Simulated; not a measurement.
# MoS2 (R3m): one cell, many starting occupations, part 2 of 4

DFT+U has many self-consistent solutions. How far apart do the states of MoS2 (R3m) lie when only the starting occupations change? Cell and atoms stay fixed.

DFT PBE+U (U_eff = 6 eV on Mo d), plane waves, PAW.

## (3) Random orbitals: single harmonics, first filling

input.yaml reads:

```yaml
crystal:
  lattice:
    - [1.58149989, 0.91307939, 6.12332821]
    - [-1.58149989, 0.91307939, 6.12332821]
    - [0.0, -3.65231756, 12.24665642]
  atoms:
    - { symbol: Mo, position: [0.0, 0.0, 0.0], spin: 2.0, spin_axis: [0.57735, 0.57735, 0.57735] }
    - { symbol: S, position: [0.7484, 0.7484, 0.3742] }
    - { symbol: S, position: [0.5849, 0.5849, 0.29245] }
    - { symbol: Mo, position: [0.0, 0.0, 0.5], spin: 2.0, spin_axis: [-0.57735, -0.57735, -0.57735] }
    - { symbol: S, position: [0.7484, 0.7484, 0.8742] }
    - { symbol: S, position: [0.5849, 0.5849, 0.79245] }
basis:
  ecutwfc: 420
  ecutrho_ratio: 4
kpoints:
  mp_grid: { grid: [7, 7, 4] }
hamiltonian:
  xc: pbe
  hubbard:
    sites:
      - { site: 0, l: d, u_eff: 6.0, starting_ns: [{ occupation_matrix: s0 }] }
      - { site: 3, l: d, u_eff: 6.0, starting_ns: [{ occupation_matrix: s3 }] }
    occupation_matrices:
      s0:
        spinor_matrix:
          - [[0.02, 0.0], [0.0, 0.0], [0.0, 0.0], [0.0, 0.0], [0.0, 0.0], [0.0, 0.0], [0.0, 0.0], [0.0, 0.0], [0.0, 0.0], [0.0, 0.0]]
          - [[0.0, 0.0], [0.02, 0.0], [0.0, 0.0], [0.0, 0.0], [0.0, 0.0], [0.0, 0.0], [0.0, 0.0], [0.0, 0.0], [0.0, 0.0], [0.0, 0.0]]
          - [[0.0, 0.0], [0.0, 0.0], [0.02, 0.0], [0.0, 0.0], [0.0, 0.0], [0.0, 0.0], [0.0, 0.0], [0.0, 0.0], [0.0, 0.0], [0.0, 0.0]]
          - [[0.0, 0.0], [0.0, 0.0], [0.0, 0.0], [0.76924, 0.0], [0.0, 0.0], [0.0, 0.0], [0.0, 0.0], [0.0, 0.0], [0.27424, -0.27424], [0.0, 0.0]]
          - [[0.0, 0.0], [0.0, 0.0], [0.0, 0.0], [0.0, 0.0], [0.76924, 0.0], [0.0, 0.0], [0.0, 0.0], [0.0, 0.0], [0.0, 0.0], [0.27424, -0.27424]]
          - [[0.0, 0.0], [0.0, 0.0], [0.0, 0.0], [0.0, 0.0], [0.0, 0.0], [0.02, 0.0], [0.0, 0.0], [0.0, 0.0], [0.0, 0.0], [0.0, 0.0]]
          - [[0.0, 0.0], [0.0, 0.0], [0.0, 0.0], [0.0, 0.0], [0.0, 0.0], [0.0, 0.0], [0.02, 0.0], [0.0, 0.0], [0.0, 0.0], [0.0, 0.0]]
          - [[0.0, 0.0], [0.0, 0.0], [0.0, 0.0], [0.0, 0.0], [0.0, 0.0], [0.0, 0.0], [0.0, 0.0], [0.02, 0.0], [0.0, 0.0], [0.0, 0.0]]
          - [[0.0, 0.0], [0.0, 0.0], [0.0, 0.0], [0.27424, 0.27424], [0.0, 0.0], [0.0, 0.0], [0.0, 0.0], [0.0, 0.0], [0.22076, 0.0], [0.0, 0.0]]
          - [[0.0, 0.0], [0.0, 0.0], [0.0, 0.0], [0.0, 0.0], [0.27424, 0.27424], [0.0, 0.0], [0.0, 0.0], [0.0, 0.0], [0.0, 0.0], [0.22076, 0.0]]
      s3:
        spinor_matrix:
          - [[0.02, 0.0], [0.0, 0.0], [0.0, 0.0], [0.0, 0.0], [0.0, 0.0], [0.0, 0.0], [0.0, 0.0], [0.0, 0.0], [0.0, 0.0], [0.0, 0.0]]
          - [[0.0, 0.0], [0.02, 0.0], [0.0, 0.0], [0.0, 0.0], [0.0, 0.0], [0.0, 0.0], [0.0, 0.0], [0.0, 0.0], [0.0, 0.0], [0.0, 0.0]]
          - [[0.0, 0.0], [0.0, 0.0], [0.02, 0.0], [0.0, 0.0], [0.0, 0.0], [0.0, 0.0], [0.0, 0.0], [0.0, 0.0], [0.0, 0.0], [0.0, 0.0]]
          - [[0.0, 0.0], [0.0, 0.0], [0.0, 0.0], [0.22076, 0.0], [0.0, 0.0], [0.0, 0.0], [0.0, 0.0], [0.0, 0.0], [-0.27424, 0.27424], [0.0, 0.0]]
          - [[0.0, 0.0], [0.0, 0.0], [0.0, 0.0], [0.0, 0.0], [0.22076, 0.0], [0.0, 0.0], [0.0, 0.0], [0.0, 0.0], [0.0, 0.0], [-0.27424, 0.27424]]
          - [[0.0, 0.0], [0.0, 0.0], [0.0, 0.0], [0.0, 0.0], [0.0, 0.0], [0.02, 0.0], [0.0, 0.0], [0.0, 0.0], [0.0, 0.0], [0.0, 0.0]]
          - [[0.0, 0.0], [0.0, 0.0], [0.0, 0.0], [0.0, 0.0], [0.0, 0.0], [0.0, 0.0], [0.02, 0.0], [0.0, 0.0], [0.0, 0.0], [0.0, 0.0]]
          - [[0.0, 0.0], [0.0, 0.0], [0.0, 0.0], [0.0, 0.0], [0.0, 0.0], [0.0, 0.0], [0.0, 0.0], [0.02, 0.0], [0.0, 0.0], [0.0, 0.0]]
          - [[0.0, 0.0], [0.0, 0.0], [0.0, 0.0], [-0.27424, -0.27424], [0.0, 0.0], [0.0, 0.0], [0.0, 0.0], [0.0, 0.0], [0.76924, 0.0], [0.0, 0.0]]
          - [[0.0, 0.0], [0.0, 0.0], [0.0, 0.0], [0.0, 0.0], [-0.27424, -0.27424], [0.0, 0.0], [0.0, 0.0], [0.0, 0.0], [0.0, 0.0], [0.76924, 0.0]]
    ns_hold: { iters: 12 }
scf:
  occupations: { method: gaussian, width: 0.05 }
  lower_state_search: "off"
  max_iter: 150
output:
  forces: true
  stress: true
  eigenvalues: true
  populations: true
  hubbard: { sites: [{ site: 0, l: d }, { site: 3, l: d }] }
  write_density: true
  write_potential: true
  elf: true
  volumetric_format: npy
magnetization:
  noncollinear: true
  spin_orbit: true
```

The typed matrices are held for 12 cycles. This run includes spin–orbit coupling.

On the command line:

```console
> dft run input.yaml --threads 8 --pin off --max-ram 12288MiB --backend cpu --events-out ev --progress --plain --runs-dir out
```

The program printed:

```text
[... 1 line left out ...]
Warning: RAYON_NUM_THREADS=8 ignored (pool sized by the plan → 8); use --threads N
basis.fft_grid_basis auto: the FFT boxes are laid along the combinations [[1, -1, 0], [0, 1, 0], [-1, -1, 1]] of the cell's own vectors, 3.163, 6.390 and 5.478 Å long. The dense box has 24×45×40 points. Along the cell's own vectors, as sized, it would have 45×45×90, 4.22 times as many. basis.fft_grid_basis: typed keeps the cell's own vectors: state it where this run's energies or levels are differenced outside the engine with another run's, or held beside a run that keeps those vectors. Those combinations have planes normal to reciprocal vector 3, as the cell's own vectors have. Each planar average written beside output.write_density, output.write_potential has a row for each plane of the box: 40. The volumetric files lie along those combinations, not along the cell's own vectors: a cube or XSF file states them, and fields.json those of NumPy files.
Mo: projections on atomic orbitals take those of the free atom [Ar 3d10] 4s2 4p6 4d5 5s1, of charge +0.00 (hamiltonian.pseudopotentials.projection_atoms); the dataset's partial waves leave at most 3.4e-8 of an orbital's norm unspanned inside its sphere
S: projections on atomic orbitals take those of the free atom [Ne] 3s2 3p4, of charge +0.00 (hamiltonian.pseudopotentials.projection_atoms); the dataset's partial waves leave at most 1.5e-11 of an orbital's norm unspanned inside its sphere
Engine: dft, aarch64-unknown-linux-gnu
Pseudopotentials: kind: paw_fr
Pseudopotential: Mo, paw_fr, valence charge 14, recommended cutoff 420 eV (normal), Mo.paw#standard-fr
Pseudopotential: S, paw_fr, valence charge 6, recommended cutoff 420 eV (normal), S.paw#standard-fr
Functional definition: PBE
  parameter kappa = 0.804
  parameter beta = 0.06672455060314922
  exchange = pbe_x(kappa = kappa, mu = beta*pi^2/3)
  correlation = pbe_c(beta = beta)
Crystal: 6 atoms, lattice volume = 106.108 Å³
Basis set: ecut = 420 eV, 2045 PW (Γ), FFT grids on a1−a2, a2, −a1−a2+a3, exchange–correlation on 48×90×80 points (8 copies of the dense FFT grid, shifted against one another)
Bands: 64, of which v1, the nominal top of the filled ones, is band 52 counted from 1 (51 counted from 0)
Symmetry: 1 space group operations + 1 with time reversal
Magnetic group: BNS 1.3 (UNI 3), of the structure as read, at distance tolerance 4.7e-5 Å
k-points: 99 of 196 (time reversal used)
Projection manifold: j_resolved (fully-relativistic pseudo-atomic orbitals)
Non-local potential: Mo, projectors of the file, l = 0: 3, l = 1: 4, l = 2: 4, l = 3: 2
Non-local potential: S, projectors of the file, l = 0: 2, l = 1: 4, l = 2: 4
PAW form: soft (Blöchl's): semilocal exchange-correlation on the pseudo side does not see the compensation charge
PAW one-centre angular grid: Mo, 590 points (default); XC on 64 Gauss nodes
PAW one-centre angular grid: S, 110 points (default); XC on 64 Gauss nodes
Initial density: superposition of atomic densities (chi_scale 0.1, normalization cell)
Starting moments: Σ|m| = 4 μB on 2 of 6 sites
Initial wavefunctions: pseudopotential atomic-orbital guess
Functional: x = pbe(κ = 0.804, μ = 0.2195149727645171), c = pbe(β = 0.06672455060314922)
SCF iter   1: F=—  HF=-13511.467411 eV  |F-HF|=—  |Δ(HF+E_count)|=         —  Δρ=1.23e-1  dr2=2.81e1  dr2_m=1.29e0  ethr=3.10e-3  |M|=7.22e-17 ∫|m|=3.10e0 μB  |m|>n=0.0e0 m-floor=0.0e0 τ_xc=1.6e-15 mc-row=0.0e0  β_m=0.30  ⟨swp⟩=7.0  Hψ=30326  notcnv=0  defer=28
preconditioner: auto → Resta (q_TF=auto, 2.423 Å⁻¹)  ε∞=5.6  [insulator: Δε(μ)=0.293 eV  Ē_g=10.062 eV  σ=0.050 eV  W_gap=1.00  n_scr=28 (ndim 8)  ℏωp=21.6 eV  f_vac=0.003  D(μ)=0.00/eV (n_scr^D=0)  ε∞_Penn≈5.6]
spin=Noncollinear: Resta preconditioning applied to the charge; magnetization (m_x, m_y, m_z) channels mix plain (no charge-response kernel on spin).
SCF iter   2: F=—  HF=-13506.095736 eV  |F-HF|=—  |Δ(HF+E_count)|=    5.37e0  Δρ=6.48e-2  dr2=6.01e0  dr2_m=5.78e-1  ethr=3.10e-3  |M|=1.10e-16 ∫|m|=3.17e0 μB  |m|>n=0.0e0 m-floor=0.0e0 τ_xc=8.9e-4 mc-row=0.0e0  β_m=0.30  ⟨swp⟩=3.8  Hψ=13433  notcnv=0  defer=686
preconditioner: auto → Kerker (q_TF=auto, 2.423 Å⁻¹)  [metal: Δε(μ)=0.012 eV  Ē_g=9.145 eV  σ=0.050 eV  W_gap=0.13  n_scr=28 (ndim 8)  ℏωp=21.6 eV  f_vac=0.006  D(μ)=2.45/eV (n_scr^D=8)]
spin=Noncollinear: Kerker preconditioning applied to the charge; magnetization (m_x, m_y, m_z) channels mix plain (no charge-response kernel on spin).
[... 8 lines left out ...]
spin-set hold released at iteration 9 (site moments contracting): the magnetisation degrees of freedom join the quasi-Newton model from the next iteration; the mixer history was flushed
[... 28 lines left out ...]
SCF iter  37: F=—  HF=-13513.090295 eV  |F-HF|=—  |Δ(HF+E_count)|=   3.16e-6  Δρ=4.37e-6  dr2=1.02e-8  dr2_m=8.22e-9  ethr=4.60e-11  |M|=8.80e-17 ∫|m|=2.84e0 μB  |m|>n=0.0e0 m-floor=0.0e0 τ_xc=1.2e-2 mc-row=0.0e0  β_m=1.00  ⟨swp⟩=19.1  Hψ=78559  notcnv=0
SCF iter  38: F=—  HF=-13513.090296 eV  |F-HF|=—  |Δ(HF+E_count)|=   1.04e-6  Δρ=2.85e-6  dr2=2.00e-9  dr2_m=4.24e-9  ethr=1.97e-11  |M|=3.42e-16 ∫|m|=2.84e0 μB  |m|>n=0.0e0 m-floor=0.0e0 τ_xc=1.2e-2 mc-row=0.0e0  β_m=1.00  ⟨swp⟩=14.2  Hψ=63855  notcnv=0
SCF iter  39: F=-13513.090297 eV  HF=-13513.090297 eV  |F-HF|=9.43e-8  |Δ(HF+E_count)|=   1.25e-6  Δρ=2.34e-6  dr2=3.55e-9  dr2_m=2.72e-9  ethr=3.85e-12  |M|=7.69e-17 ∫|m|=2.84e0 μB  |m|>n=0.0e0 m-floor=0.0e0 τ_xc=1.2e-2 mc-row=0.0e0  ⟨swp⟩=14.4  Hψ=64792  notcnv=0
WARN: hamiltonian.hubbard: on 2 of 2 specified blocks the occupation matrix of this SCF's result fails the test of the specified filling. At site 0 (sites count from 0 in the list of atoms of the cell that this SCF solves) the least filled combination of the orbitals specified full has occupation 0.621, and the fullest combination of the orbitals specified empty has occupation 0.817; the filling counts as kept where the first is at least 0.75 and exceeds the second by more than 0.25. The same holds at site 3. The state of this SCF's result may not hold the specified filling, though these bounds can also misjudge a state that does. This warning does not say which state is lower in energy, or whether the specified filling is a self-consistent state at all; see hamiltonian.hubbard.sites[].starting_ns, Limitations, and scf.initial_density.shell_occupations in the input reference
SCF 1 converged in 39 iterations: F = -13513.090297 eV  dr2 = 3.55e-9
SCF converged after 39 iterations
Magnetization: |M| = 0.0000 μB,  M = (+0.0000, -0.0000, -0.0000) μB
Absolute magnetization: 2.8423 μB (∫|m|, with the PAW one-centre terms)
Moment direction: turned by 0.6420 rad
  site 0: m = (+0.5068, +0.6902, -0.0098) μB, |m| = 0.8564 μB  (R = 0.98 Å)
  site 1: m = (+0.0392, +0.0533, -0.0006) μB, |m| = 0.0661 μB  (R = 0.98 Å)
  site 2: m = (+0.0398, +0.0541, -0.0010) μB, |m| = 0.0672 μB  (R = 0.98 Å)
  site 3: m = (-0.5068, -0.6902, +0.0098) μB, |m| = 0.8564 μB  (R = 0.98 Å)
  site 4: m = (-0.0392, -0.0533, +0.0006) μB, |m| = 0.0661 μB  (R = 0.98 Å)
  site 5: m = (-0.0398, -0.0541, +0.0010) μB, |m| = 0.0672 μB  (R = 0.98 Å)
Free energy (F): -13513.090297 eV
Harris-Foulkes:  -13513.090297 eV  (|F-HF|=9.43e-8)
Internal energy: -13513.090297 eV  (E = F + TS)
E sigma→0 (E₀):  -13513.090297 eV
Fermi energy:    11.170162 eV
--- Per-component energies (eV) ---
  E_band       = -311.767931
  E_kinetic    = 1323.793598
  E_local      = -4061.941412  (includes V_loc(G=0)·N_el)
  E_nonlocal   = 400.174359
  E_hartree    = 1576.797543
  E_xc         = -760.654116
  E_vxc        = -814.811687  (∫ρ·V_xc dr)
  E_hubbard    = 13.346715  (on-site DFT+U / exact-exchange correction)
  E_vhub       = -4.245972  (the Hubbard potential's part of the band-sum identity)
  E_paw        = -8806.492071  (= ΣΔE_a)
  E_vpaw       = -308.334843  (= ΣTr[D̂ρ^β])
  E_aug_tail   = 0.000075  (compensation charges beyond the density's cutoff)
  E_ewald      = -3198.114990
  E_smearing   = -0.000000  (= −TS)
  E_closure    = -0.000000  (closes the sum)
  Σ components = -13513.090297   (vs F -13513.090297, Δ=0.00e0)
--- Hubbard shell moments (per corrected site; Tr N, ν in electrons; μ in μ_B) ---
  shell 0: Tr N=5.1565  μ_S=(+0.7201, +0.9807, -0.0138)  μ_L=(-0.0097, -0.0079, +0.0003)  μ=(+0.7104, +0.9728, -0.0135)  ν=0.0531 along (+0.592, +0.806, -0.011)
  shell 1: Tr N=5.1565  μ_S=(-0.7201, -0.9807, +0.0138)  μ_L=(+0.0097, +0.0079, -0.0003)  μ=(-0.7104, -0.9728, +0.0135)  ν=0.0531 along (-0.592, -0.806, +0.011)
--- Specified on-site occupations, and those of the state reported ---
  electrons in the specified blocks: 4.2000 specified, 10.3131 found
  site 0 (l=d): largest change of an orbital's occupation 0.8052; electrons 2.1000 specified, 5.1565 found; spectral distance 1.2584
  site 3 (l=d): largest change of an orbital's occupation 0.8052; electrons 2.1000 specified, 5.1565 found; spectral distance 1.2584
--- Forces (eV/Å), atoms counted from 1 ---
  atom   1  Mo    -0.00009310    -0.38096222     0.00027242
  atom   2  S      0.00003746     0.19328282     1.63492443
  atom   3  S      0.00005583     0.18767152    -1.63519664
  atom   4  Mo    -0.00009310    -0.38096222     0.00027242
  atom   5  S      0.00003746     0.19328282     1.63492443
  atom   6  S      0.00005583     0.18767152    -1.63519664
  max |Σ_I F_I| component: 1.57e-5 eV/Å
--- Stress (GPa, compression-positive) ---
       11.972522       0.000236      -0.000082
        0.000087      13.610095       0.016917
       -0.000084       0.016910      17.151657
  P = ⅓ Tr σ = 14.2448 GPa (142.448 kbar)
--- Band table (eV; the first three rows and the last of 99) ---
[... 4 lines left out ...]
Occupation matrices written to <dir>
--- Löwdin populations: 6 sites ---
  site symbol       q [e]
     0     Mo     13.6547
     1      S      6.0696
     2      S      6.0727
     3     Mo     13.6547
     4      S      6.0696
     5      S      6.0727
  spilling = 0.007803 (of n_electrons = 52.000000)
--- Occupation matrices: 2 shells (run DFT+U table (all-electron-ortho-atomic); ε = 2.00e-2, under-converged) ---
  Mo0 d_4D: site group C3v (3m); on the run's cell Cs (m)
  Mo0 d_4D spinor Tr n = 5.1565  λ = 0.290 0.332 0.434 0.439 0.469 0.495 0.504 0.601 0.734 0.859  [z2 0.71 E1/2(0.85)/E1/2(1.00) | xy 1.00 E1/2(0.54)/E1/2(1.00) | 2× yz 0.50 E3/2(0.56)/E1/2(1.00) | x2-y2 0.65 E1/2(0.70)/E1/2(1.00) | 2× yz 0.50 E1/2(0.58)/E1/2(1.00) | x2-y2 0.82 E1/2(0.55)/E1/2(1.00) | xy 0.99 E3/2(0.58)/E1/2(1.00) | z2 0.82 E1/2(0.90)/E1/2(1.00)]
  specified occupation → Mo0 d_4D spinor: matrix, ‖Δ‖_F = 1.4541, Tr Δ = -3.0565, displaced = 2.1915, d_λ = 1.2584; orbital distance = 1.3799
  Mo3 d_4D: site group C3v (3m); on the run's cell Cs (m)
  Mo3 d_4D spinor Tr n = 5.1565  λ = 0.290 0.332 0.434 0.439 0.469 0.495 0.504 0.601 0.734 0.859  [z2 0.71 E1/2(0.85)/E1/2(1.00) | xy 1.00 E1/2(0.54)/E1/2(1.00) | 2× yz 0.50 E3/2(0.56)/E1/2(1.00) | x2-y2 0.65 E1/2(0.70)/E1/2(1.00) | 2× yz 0.50 E1/2(0.58)/E1/2(1.00) | x2-y2 0.82 E1/2(0.55)/E1/2(1.00) | xy 0.99 E3/2(0.58)/E1/2(1.00) | z2 0.82 E1/2(0.90)/E1/2(1.00)]
  specified occupation → Mo3 d_4D spinor: matrix, ‖Δ‖_F = 1.4541, Tr Δ = -3.0565, displaced = 2.1915, d_λ = 1.2584; orbital distance = 1.3799
  Tr n, λ and their labels are of the run-group-symmetrised matrices; stabiliser: 2 of 8 elements of G0×{1,Θ} (closed), max defect 7.2e-16 at τ = 7.4e-3
```

Run time: 7.1 min. Hardware: 8 threads of Arm Neoverse N1, shared host; peak memory 2.4 GiB.

It ends with a gap on the mesh of 0.85 eV, pressure 14.2 GPa, moments in spheres Mo1 (0.51, 0.69, -0.01); Mo4 (-0.51, -0.69, 0.01) μB, largest force component 1.64 eV/Å, 1 symmetry operation imposed. The program reports that the typed filling wasn't kept.

How the shells are filled (orbitals counted by the eigenvalues of the occupation matrices):

```tsv
shell	channel	electrons	over 0.8	0.2 to 0.8	under 0.2
Mo 4d (atom 1)	both spins	5.16	1	9	0
```

Spin moments on the atoms, as numbers:

```tsv
atom	x (μB)	y (μB)	z (μB)
Mo1	0.51	0.69	-0.01
S2	0.04	0.05	0.00
S3	0.04	0.05	0.00
Mo4	-0.51	-0.69	0.01
S5	-0.04	-0.05	0.00
S6	-0.04	-0.05	0.00
```

Density in a lattice plane of the grid's cell (edges 3.16 and 5.48 Å, at 0.000 of the third edge), which holds Mo.

Ten even steps from '0' (0.16 e/Å³) to '9' (6.48 e/Å³):
```
99631000001369
65310000000135
21100000000011
00000000000000
00000000000000
00000000000000
00000112110000
00001356531000
00013799973100
00014899984100
00013699963100
00001356531000
00000112110000
00000000000000
00000000000000
00000000000000
21100000000011
65310000000135
99731000001379
99841000001489
```
Columns run along the first of these edges and rows up along the second, over one cell in 14 and 20 even steps from the bottom left corner. Atoms in the plane (fractional): Mo at (0.00, 0.00), Mo at (0.50, 0.50).

ELF in the same plane.

Ten even steps from ' ' (0.14) to '@' (0.76):
```
**%%@@##::    ..    ::##@@%%
@@@@##--              --##@@
**++--                  --++
....                      ..
    ......          ......  
::::..                  ..::
::::..  ..--==++==--..  ..::
--..  ..++%%@@@@@@%%++..  ..
::..  --%%@@%%**%%@@%%--  ..
::..  ==%%@@++..++@@%%==  ..
..    ::##@@%%**%%@@##::    
        --##@@@@@@##--      
          --++**++--        
            ......          
      ......      ......    
          ..::::::..        
++==--..  ..::::::..  ..--==
@@@@%%++..  ..--..  ..++%%@@
**%%@@%%--  ..::..  --%%@@%%
..++@@%%==  ..::..  ==%%@@++
```
Columns run along the first of these edges and rows up along the second, over one cell in 14 and 20 even steps from the bottom left corner. Atoms in the plane (fractional): Mo at (0.00, 0.00), Mo at (0.50, 0.50).

Both are smooth fields of the valence electrons: close to the nuclei they are not physical.

The highest ELF values outside the cores: 0.95 beside S, off the lines to its neighbours, 0.8 Å from S; 0.86 on the S–Mo line, 0.8 Å from S; 0.85 in the shell around S, 0.7 Å from S.

ELF in the plane through atom 1 (Mo) and two of its nearest S neighbours, 7.2 Å on a side, that atom in the middle and its first bond to the right.

Ten even steps from ' ' (0.01) to '@' (0.92):
```
::::::--==++****==::..::++****++::      ::**%%%%@@
--::..::--==--::..::++##%%@@@@@@%%--    ==%%@@@@@@
::..::**######++::==%%%%****@@@@@@**..  ::##@@@@@@
....--##**--**##--++%%##..  ==@@@@**..    --##%%%%
--::::########**::==%%%%==--**%%%%==..      ..::--
##**----++**++::..--**%%%%@@@@%%++..              
@@%%**--......::::::::--==++++--::..--++####**--  
@@%%##--....::--::..::==++==::..::**%%%%@@@@@@%%==
@@%%++::  ....::..::**######**::==%%%%**++%%@@@@##
%%++::      ......--##**::**##--++%%##..  --@@@@##
--..    ..::----::::**######**::==##%%++==**%%%%==
      ::==**####**==--==++==::..--++##%%@@%%##++..
    ::**%%@@@@@@%%##--......::::::::--======--::::
..  ::##@@@@@@@@%%##--....::--::::::++++++::..--**
::  ..**@@@@@@@@%%++::  ....::..::##########--==%%
--    ::**%%%%%%++::      ......--##**--**##====%%
..      ..::--::..    ..::--==--::++####%%**::==##
    ....            ::++**##%%##==::--====::..--++
--++######++..    ::**%%@@@@@@%%##--......::--::::
```
Atoms in the plane (Å from the middle): S (2.4, 0.0), S (0.2, 2.4), Mo (2.1, -2.4), Mo (0.0, 0.0), Mo (-2.1, 2.4).

(Part 2 of 4 ends here.)
